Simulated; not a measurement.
# Th2HN3 (P3m1): exact exchange against the cheap answer, part 3 of 4

Aim: see how the gap and pressure of Th2HN3 (P3m1) move with the amount and range of exact exchange, and what each run costs.

DFT at several levels, plane waves, PAW.

## (4) Hartree–Fock

Input file input.yaml:

```yaml
crystal:
  lattice:
    - [4.0195619443, 1.0e-10, 0.0]
    - [-2.0097809722, 3.4810427558, 0.0]
    - [0.0, 0.0, 6.1734088001]
  atoms:
    - { symbol: H, position: [0.0, 0.0, 0.8503589949] }
    - { symbol: "N", position: [0.6666666667, 0.3333333333, 0.6488538027] }
    - { symbol: "N", position: [0.3333333333, 0.6666666667, 0.3548622203] }
    - { symbol: "N", position: [0.0, 0.0, 0.0179202821] }
    - { symbol: Th, position: [0.6666666667, 0.3333333333, 0.2501115947] }
    - { symbol: Th, position: [0.3333333333, 0.6666666667, 0.7279031051] }
basis:
  ecutwfc: 420
  ecutrho_ratio: 4
kpoints:
  mp_grid: { grid: [4, 4, 2] }
hamiltonian:
  xc: hf
scf:
  occupations: { method: gaussian, width: 0.05 }
  n_extra_bands: 15
output:
  forces: true
  stress: true
  eigenvalues: true
  populations: true
  hubbard: { sites: [{ species: Th, l: f }] }
  dos: { projected: true, de: 0.02 }
  write_density: true
  write_potential: true
  elf: true
  volumetric_format: npy
```

Run with:

```bash
dft run input.yaml --threads 8 --pin off --max-ram 12288MiB --backend cpu --events-out ev --progress --plain --runs-dir out
```

What it wrote:

```text
Warning: output.stress: scf.convergence.dr2_threshold = 1e-7 eV (the SCF's general default) is looser than the 6e-10 eV advised for a printed stress (1e-10 eV for each atom of the cell: 6). What an SCF threshold leaves in a stress goes as its square root, and in the free energy as the threshold itself, and one threshold admits the most on a small cell: of the crystals measured, under no hybrid functional and no lock of the moments, on runs that ended without the residual-converged pass, on stresses that held no estimate of that error, the worst erred by over 100 MPa in a component at 1e-7 eV an atom and by under 5 at 1e-10. Set scf.convergence.dr2_threshold to 6e-10 eV or tighter. The threshold is an SCF's pass mark: one that does not reach it within its budget of iterations ends unconverged, or closes short of it on a stop that the run arms, and scf.convergence.dr2_threshold's page says what that costs each kind of run
Warning: output.stress: scf.exx.energy_threshold = 1e-6 eV is looser than the 6e-8 eV advised for a stress under a hybrid functional (1e-8 eV for each atom of the cell: 6). Every SCF of the exchange loop can meet its threshold on dr2 while the loop round them stops early: no threshold on dr2 bounds what that leaves in the stress. Set scf.exx.energy_threshold to 6e-8 eV or tighter. The threshold is the loop's pass mark: a loop that does not reach it within its budget of cycles ends unconverged, and scf.exx.energy_threshold's page has the law
Warning: RAYON_NUM_THREADS=8 ignored (pool sized by the plan → 8); use --threads N
Th: projections on atomic orbitals take those of the free atom [Xe 4f14 5d10] 5f0 6s2 6p6 6d2 7s2, of charge +0.00 (hamiltonian.pseudopotentials.projection_atoms); the dataset's partial waves leave at most 9.8e-5 of an orbital's norm unspanned inside its sphere
scf.n_extra_bands = 15 over 20 filled bands (N_el = 40.0): the run solves 35 bands
Engine: dft, aarch64-unknown-linux-gnu
Pseudopotentials: kind: paw
Pseudopotential: H, paw, valence charge 1, recommended cutoff 420 eV (normal), H.paw
Pseudopotential: N, paw, valence charge 5, recommended cutoff 420 eV (normal), N.paw
Pseudopotential: Th, paw, valence charge 12, recommended cutoff 420 eV (normal), Th.paw
Functional definition: HF
  exchange = exact_x
  correlation = 0
Crystal: 6 atoms, lattice volume = 86.380 Å³
Basis set: ecut = 420 eV, 1701 PW (Γ)
Bands: 35, of which v1, the nominal top of the filled ones, is band 20 counted from 1 (19 counted from 0)
Symmetry: 6 space group operations
Space group: P3m1 (ITA 156), of the structure as read, at distance tolerance 4.4e-5 Å
k-points: 8 of 32 (time reversal used)
Non-local potential: H, projectors of the file, l = 0: 2, l = 1: 1
Non-local potential: N, projectors of the file, l = 0: 2, l = 1: 2, l = 2: 1
Non-local potential: Th, projectors of the file, l = 0: 3, l = 1: 2, l = 2: 2, l = 3: 3
PAW form: soft (Blöchl's): semilocal exchange-correlation on the pseudo side does not see the compensation charge
PAW frozen core: N, regenerated for the run's functional, and the local potential with it (the file was generated under x = pbe(κ = 0.804, μ = 0.2195149727645171), c = pbe(β = 0.06672455060314922))
PAW frozen core: Th, regenerated for the run's functional, and the local potential with it (the file was generated under x = pbe(κ = 0.804, μ = 0.2195149727645171), c = pbe(β = 0.06672455060314922))
PAW one-centre angular grid: H, 110 points (default); XC on 64 Gauss nodes
PAW one-centre angular grid: N, 110 points (default); XC on 64 Gauss nodes
PAW one-centre angular grid: Th, 590 points (default); XC on 64 Gauss nodes
Initial density: superposition of atomic densities (neutral atoms: chi_scale 0, normalization atom), corrected by the library's trained network
Initial wavefunctions: pseudopotential atomic-orbital guess
Functional: x = pbe(κ = 0.804, μ = 0.2195149727645171), c = none, warm-up for x = 0 pbe(κ = 0.804, μ = 0.2195149727645171) + 1 exact, c = none
SCF iter   1: F=—  HF=-27316.038239 eV  |F-HF|=—  |Δ(HF+E_count)|=         —  Δρ=2.07e-2  dr2=4.14e-1  ethr=1.77e-3  ⟨swp⟩=6.5  Hψ=1284  notcnv=0
preconditioner: auto → none  [insulator: Δε(μ)=1.945 eV  Ē_g=12.966 eV  σ=0.050 eV  W_gap=1.00  n_scr=22 (ndim 8)  ℏωp=24.0 eV  f_vac=0.001  D(μ)=0.00/eV (n_scr^D=0)]
iter 2 solved again at ethr=2.92e-5 eV; its pass at ethr=1.04e-3 eV (dr2=1.17e-2 eV) is discarded
SCF iter   2: F=—  HF=-27315.963708 eV  |F-HF|=—  |Δ(HF+E_count)|=   7.45e-2  Δρ=4.48e-3  dr2=1.11e-2  ethr=2.92e-5  ⟨swp⟩=6.1  Hψ=1580  notcnv=0  defer=2
SCF iter   3: F=—  HF=-27315.963369 eV  |F-HF|=—  |Δ(HF+E_count)|=   3.39e-4  Δρ=1.92e-3  dr2=1.43e-3  ethr=2.79e-5  ⟨swp⟩=3.8  Hψ=675  notcnv=0  defer=2
SCF iter   4: F=—  HF=-27315.964273 eV  |F-HF|=—  |Δ(HF+E_count)|=   9.04e-4  Δρ=5.91e-4  dr2=3.64e-4  ethr=3.58e-6  ⟨swp⟩=3.5  Hψ=654  notcnv=0  defer=1
SCF iter   5: F=-27315.964273 eV  HF=-27315.964282 eV  |F-HF|=8.84e-6  |Δ(HF+E_count)|=   8.63e-6  Δρ=2.13e-4  dr2=3.48e-5  ethr=9.11e-7  ⟨swp⟩=3.1  Hψ=559  notcnv=0
SCF 1 stopped early in 5 iterations: F = -27315.964273 eV  dr2 = 3.48e-5
Initial density: handed on by an earlier stage of this run
Initial wavefunctions: those handed on with the density
Functional: x = 0 pbe(κ = 0.804, μ = 0.2195149727645171) + 1 exact, c = none
Frozen-core exchange: fock
SCF iter   1: F=—  HF=-27309.103956 eV  |F-HF|=—  |Δ(HF+E_count)|=         —  Δρ=2.45e-2  dr2=7.75e-1  ethr=8.70e-7  ⟨swp⟩=11.9  Hψ=2084  notcnv=0
preconditioner: auto → none  [insulator: Δε(μ)=9.365 eV  Ē_g=26.347 eV  σ=0.050 eV  W_gap=1.00  n_scr=22 (ndim 8)  ℏωp=24.0 eV  f_vac=0.001  D(μ)=0.00/eV (n_scr^D=0)]
SCF iter   2: F=—  HF=-27308.691815 eV  |F-HF|=—  |Δ(HF+E_count)|=   4.12e-1  Δρ=1.14e-2  dr2=3.46e-1  ethr=8.70e-7  ⟨swp⟩=5.9  Hψ=1321  notcnv=0
SCF iter   3: F=—  HF=-27308.650306 eV  |F-HF|=—  |Δ(HF+E_count)|=   4.15e-2  Δρ=2.56e-3  dr2=2.99e-1  ethr=8.70e-7  ⟨swp⟩=5.0  Hψ=1167  notcnv=0
SCF iter   4: F=—  HF=-27309.567230 eV  |F-HF|=—  |Δ(HF+E_count)|=   9.17e-1  Δρ=4.37e-3  dr2=1.59e-1  ethr=8.70e-7  ⟨swp⟩=6.0  Hψ=1315  notcnv=0
[... 4 lines left out ...]
SCF 2 stopped early in 8 iterations: F = -27309.855196 eV  dr2 = 2.92e-4
  Residual-converged pass: ⟨swp⟩=4.1  Hψ=760  notcnv=0  max |occ|·‖R‖ = 6.2e-6 eV (tolerance 6.7e-6 eV)  dr2=2.91e-4  dr2_onsite=1.17e-5  max |Δocc| = 0.0e0
hybrid outer 1: dexx = +1.944e0 eV, tail = 9.52e-3 eV
Frozen-core exchange: fock
[... 1 line left out ...]
preconditioner: auto → none  [insulator: Δε(μ)=9.517 eV  Ē_g=25.657 eV  σ=0.050 eV  W_gap=1.00  n_scr=22 (ndim 8)  ℏωp=24.0 eV  f_vac=0.005  D(μ)=0.00/eV (n_scr^D=0)]
[... 5 lines left out ...]
SCF 3 stopped early in 6 iterations: F = -27309.843828 eV  dr2 = 1.01e-7
  Residual-converged pass: ⟨swp⟩=3.0  Hψ=600  notcnv=0  max |occ|·‖R‖ = 6.1e-6 eV (tolerance 6.7e-6 eV)  dr2=1.02e-7  dr2_onsite=5.27e-9  max |Δocc| = 0.0e0
hybrid outer 2: dexx = +1.254e-3 eV, tail = 4.98e-5 eV, Δε = 3.24e-2 eV (about 2.79e-3 eV left of the loop's levels), ΔF = 1.15e-1 eV/Å (tail 3.69e-2)
Frozen-core exchange: fock
SCF iter   1: F=—  HF=-27309.843974 eV  |F-HF|=—  |Δ(HF+E_count)|=         —  Δρ=6.48e-5  dr2=1.66e-6  ethr=6.22e-7  ⟨swp⟩=7.6  Hψ=900  notcnv=0
preconditioner: auto → none  [insulator: Δε(μ)=9.515 eV  Ē_g=25.649 eV  σ=0.050 eV  W_gap=1.00  n_scr=22 (ndim 8)  ℏωp=24.0 eV  f_vac=0.005  D(μ)=0.00/eV (n_scr^D=0)]
SCF iter   2: F=—  HF=-27309.843976 eV  |F-HF|=—  |Δ(HF+E_count)|=   2.15e-6  Δρ=4.00e-5  dr2=5.52e-7  ethr=3.23e-9  ⟨swp⟩=6.4  Hψ=928  notcnv=0  defer=1
SCF iter   3: F=—  HF=-27309.843976 eV  |F-HF|=—  |Δ(HF+E_count)|=   1.05e-7  Δρ=1.43e-5  dr2=2.27e-7  ethr=1.18e-9  ⟨swp⟩=6.2  Hψ=883  notcnv=0  defer=1
SCF iter   4: F=—  HF=-27309.843976 eV  |F-HF|=—  |Δ(HF+E_count)|=   9.58e-8  Δρ=3.33e-6  dr2=9.40e-9  ethr=4.53e-10  ⟨swp⟩=6.2  Hψ=789  notcnv=0  defer=18
SCF iter   5: F=—  HF=-27309.843976 eV  |F-HF|=—  |Δ(HF+E_count)|=   2.75e-9  Δρ=2.07e-6  dr2=4.38e-9  ethr=1.54e-11  ⟨swp⟩=6.9  Hψ=981  notcnv=0  defer=5
SCF iter   6: F=-27309.843976 eV  HF=-27309.843976 eV  |F-HF|=1.02e-10  |Δ(HF+E_count)|=  8.11e-10  Δρ=3.57e-7  dr2=1.72e-10  ethr=8.16e-12  ⟨swp⟩=7.5  Hψ=849  notcnv=0  defer=13
SCF 4 converged in 6 iterations: F = -27309.843976 eV  dr2 = 1.72e-10
  Residual-converged pass: ⟨swp⟩=3.0  Hψ=598  notcnv=0  max |occ|·‖R‖ = 3.3e-7 eV (tolerance 4.7e-7 eV)  dr2=1.68e-10  dr2_onsite=5.41e-12  max |Δocc| = 0.0e0
hybrid outer 3: dexx = +4.568e-6 eV, tail = 2.65e-7 eV, Δε = 9.18e-4 eV (about 9.17e-5 eV left of the loop's levels), ΔF = 2.48e-3 eV/Å (tail 2.70e-3)
Frozen-core exchange: fock
SCF iter   1: F=—  HF=-27309.843978 eV  |F-HF|=—  |Δ(HF+E_count)|=         —  Δρ=4.96e-6  dr2=1.32e-8  ethr=3.31e-9  ⟨swp⟩=9.4  Hψ=983  notcnv=0
preconditioner: auto → none  [insulator: Δε(μ)=9.516 eV  Ē_g=25.647 eV  σ=0.050 eV  W_gap=1.00  n_scr=22 (ndim 8)  ℏωp=24.0 eV  f_vac=0.005  D(μ)=0.00/eV (n_scr^D=0)]
SCF iter   2: F=—  HF=-27309.843978 eV  |F-HF|=—  |Δ(HF+E_count)|=   4.98e-9  Δρ=2.74e-6  dr2=3.16e-9  ethr=2.73e-11  ⟨swp⟩=7.1  Hψ=928  notcnv=0  defer=16
SCF iter   3: F=—  HF=-27309.843978 eV  |F-HF|=—  |Δ(HF+E_count)|=  7.60e-10  Δρ=1.52e-6  dr2=2.61e-9  ethr=7.18e-12  ⟨swp⟩=7.0  Hψ=902  notcnv=0  defer=10
SCF iter   4: F=-27309.843978 eV  HF=-27309.843978 eV  |F-HF|=5.82e-11  |Δ(HF+E_count)|=  8.48e-10  Δρ=3.96e-7  dr2=1.05e-10  ethr=4.66e-12  ⟨swp⟩=4.9  Hψ=665  notcnv=0  defer=44
SCF 5 converged in 4 iterations: F = -27309.843978 eV  dr2 = 1.05e-10
  Residual-converged pass: ⟨swp⟩=3.0  Hψ=585  notcnv=0  max |occ|·‖R‖ = 4.1e-7 eV (tolerance 4.7e-7 eV)  dr2=9.87e-11  dr2_onsite=6.26e-12  max |Δocc| = 0.0e0
hybrid outer 4: dexx = +2.108e-8 eV, tail = 2.33e-9 eV, Δε = 1.02e-4 eV (about 1.23e-5 eV left of the loop's levels), ΔF = 4.17e-4 eV/Å (tail 2.50e-4)
hybrid SCF converged: 4 outer / 24 inner (+5 warm-up), last move |dexx| = 2.11e-8 eV, tail = 2.33e-9 eV
Stability not checked: this state was not tested for a lower state beside it, because the functional holds exact exchange (a hybrid, or Hartree-Fock), whose exchange loop this test does not read (fock_operator; see scf.lower_state_search)
Free energy (F): -27309.843978 eV
Frozen-core exchange: fock
Harris-Foulkes:  -27309.843978 eV  (|F-HF|=5.82e-11)
Internal energy: -27309.843978 eV  (E = F + TS)
E sigma→0 (E₀):  -27309.843978 eV
Fermi energy:    14.632962 eV
--- Per-component energies (eV) ---
  E_band       = -187.833927
  E_kinetic    = 864.084599
  E_local      = -1199.916351  (includes V_loc(G=0)·N_el)
  E_nonlocal   = 427.097948
  E_hartree    = 354.589853
  E_xc         = 0.000000
  E_vxc        = 0.000000  (∫ρ·V_xc dr)
  E_exx        = -424.752811  (= α·E_x^exact, valence–valence)
  E_paw        = -24688.921094  (= ΣΔE_a)
  E_vpaw       = -138.773026  (= ΣTr[D̂ρ^β])
  E_aug_tail   = -0.001116  (compensation charges beyond the density's cutoff)
  E_ewald      = -2639.867594
  E_core_change = -2.157408  (= ΣΔE_core)
  E_smearing   = -0.000000  (= −TS)
  E_closure    = -0.000003  (closes the sum)
  Σ components = -27309.843978   (vs F -27309.843978, Δ=0.00e0)
--- Forces (eV/Å), atoms counted from 1 ---
  atom   1  H      0.00000000     0.00000000     1.58976040
  atom   2  N      0.00000000     0.00000000     0.39940390
  atom   3  N     -0.00000000     0.00000000    -0.15677973
  atom   4  N     -0.00000000    -0.00000000    -1.90558613
  atom   5  Th    -0.00000000     0.00000000     0.56383476
  atom   6  Th     0.00000000    -0.00000000    -0.49064919
  max |Σ_I F_I| component: 1.60e-5 eV/Å
--- Stress (GPa, compression-positive) ---
        7.578097       0.000000       0.000000
        0.000000       7.578097       0.000000
        0.000000       0.000000       5.248866
  P = ⅓ Tr σ = 6.8017 GPa (68.017 kbar)
--- Band table (eV; the first three rows and the last of 8) ---
  k-point 0: bands = ["-36.3568", "-36.0833", "-12.9989", "-10.4567", "-9.7061", "-9.7061", "-9.2294", "-9.1811", "-9.1811", "-7.9078", "-5.3265", "2.5957", "5.4079", "5.4079", "6.2676", "6.2676", "7.1764", "8.5177", "8.5177", "9.1374", "19.3906", "20.7346", "20.7346", "21.1570", "24.4137", "24.9018", "24.9377", "24.9377", "25.3601", "25.3601", "25.7625", "25.7625", "25.9915", "26.4712", "26.4712"]
  k-point 1: bands = ["-36.3263", "-36.1164", "-12.3022", "-11.9107", "-9.6752", "-9.6752", "-9.2121", "-9.2121", "-8.1688", "-7.8494", "-5.6262", "2.7794", "4.9435", "4.9435", "6.5987", "6.5987", "6.7970", "8.4517", "8.8033", "8.8033", "20.5610", "21.4353", "21.6928", "21.6928", "23.1753", "23.1753", "23.3197", "24.2001", "24.2001", "25.3000", "26.4463", "26.4463", "26.7757", "27.0539", "27.1806"]
  k-point 2: bands = ["-36.2954", "-36.0582", "-12.6445", "-12.2922", "-11.3723", "-9.9994", "-9.3115", "-9.2808", "-8.4207", "-6.0144", "-4.9377", "2.4162", "6.0948", "6.5695", "6.8307", "7.0641", "7.2841", "7.9377", "8.7109", "8.7417", "19.9570", "21.4242", "21.7582", "22.4429", "23.4213", "24.3494", "24.4249", "25.0393", "25.1719", "25.6057", "25.8222", "26.2562", "26.3621", "26.5509", "26.7069"]
  k-point 7: bands = ["-36.2263", "-36.0409", "-13.1612", "-12.9054", "-11.5984", "-10.4267", "-9.6170", "-9.4718", "-8.4063", "-4.6202", "-4.2900", "2.9371", "4.9090", "5.9008", "7.1282", "7.3412", "7.8975", "8.7141", "9.0968", "9.8748", "20.4564", "21.2022", "22.7431", "23.4849", "23.5857", "24.6135", "24.8222", "25.0727", "25.5417", "25.6446", "25.8654", "26.1861", "26.3397", "26.4075", "26.7038"]
--- Löwdin populations: 6 sites ---
  site symbol       q [e]
     0      H      0.8314
     1      N      5.8403
     2      N      5.8363
     3      N      5.9414
     4     Th     10.6026
     5     Th     10.7213
  spilling = 0.005669 (of n_electrons = 40.000000)
--- Occupation matrices: 2 shells (Löwdin-built; ε = 2.00e-2, provisional) ---
  Th4 f_5F: site group C3v (3m)
  Th4 f_5F -      Tr n = 0.2045  λ = 0.020 0.022 0.022 0.027 0.029 0.029 0.055  [6× xz2 0.17 E(0.67) | z3 0.51 A1(1.00)]
  Th5 f_5F: site group C3v (3m)
  Th5 f_5F -      Tr n = 0.2238  λ = 0.021 0.021 0.031 0.032 0.033 0.033 0.052  [7× z3 0.14 E(0.57)]
  Tr n, λ and their labels are of the run-group-symmetrised matrices; stabiliser: 12 of 12 elements of G0×{1,Θ} (closed), max defect 2.7e-16 at τ = 4.2e-3
```

Wall time 11 s (8 threads of Arm Neoverse V2, shared host); peak memory 0.94 GiB.

Read off: volume 14.397 Å³/atom, pressure 6.80 GPa, mesh gap 9.52 eV.

The density of states, summed over windows 1 eV wide (valence-band top at zero):

```csv
from,to,total,N 2p,Th 6d,Th 5f
-5,-4,1.59,1.02,0.37,0.03
-4,-3,3.92,2.59,0.92,0.09
-3,-2,4.04,2.74,0.79,0.16
-2,-1,3.71,2.80,0.38,0.23
-1,0,2.66,2.13,0.18,0.18
0,1,0.00,0.00,0.00,0.00
1,2,0.00,0.00,0.00,0.00
2,3,0.00,0.00,0.00,0.00
3,4,0.00,0.00,0.00,0.00
4,5,0.00,0.00,0.00,0.00
5,6,0.00,0.00,0.00,0.00
6,7,0.00,0.00,0.00,0.00
7,8,0.00,0.00,0.00,0.00
8,9,0.00,0.00,0.00,0.00
9,10,0.19,0.03,0.11,0.03
10,11,1.81,0.25,1.03,0.30
11,12,2.32,0.16,1.35,0.43
```

Density in a lattice plane of the grid's cell (edges 4.02 and 6.17 Å, at 0.000 of the third edge), which holds H and N.

Ten even steps from ' ' (0.02 e/Å³) to '@' (3.28 e/Å³):
```
##**==..                  ..==**
**==::..                  ..::==
**--..                      ..--
::..                          ..
            ..........          
            ..........          
              ......            
                                
                                
                                
                                
                                
              ......            
            ..........          
            ..........          
              ......            
::....                      ....
**++--..                  ..--++
@@@@**::..              ..::**@@
@@@@**::..              ..::**@@
```
Columns run along the first of these edges and rows up along the second, over one cell in 16 and 20 even steps from the bottom left corner. Atoms in the plane (fractional): H at (0.00, 0.85), N at (0.00, 0.02).

ELF in the same plane.

Ten even steps from '0' (0.01) to '9' (0.99):
```
5677530000035776
9975200000002579
9983100111001389
9961001121100169
6410011222110014
1000012222210000
0000011222110000
0000011111110000
0000001111000000
0000000000000000
0000011111110000
0000111121111000
0000011222110000
0000011222110000
0000011232110000
4320001222100023
7764100111001467
7788510000015887
2588741000147885
0378751000157873
```
Columns run along the first of these edges and rows up along the second, over one cell in 16 and 20 even steps from the bottom left corner. Atoms in the plane (fractional): H at (0.00, 0.85), N at (0.00, 0.02).

Both are smooth fields of the valence electrons: close to the nuclei they are not physical.

Maxima of ELF outside the ion cores: 0.99 at H; 0.89 beside N, off the lines to its neighbours, 0.7 Å from N; 0.84 in the shell around N, 0.7 Å from N.

(Part 3 of 4 ends here.)
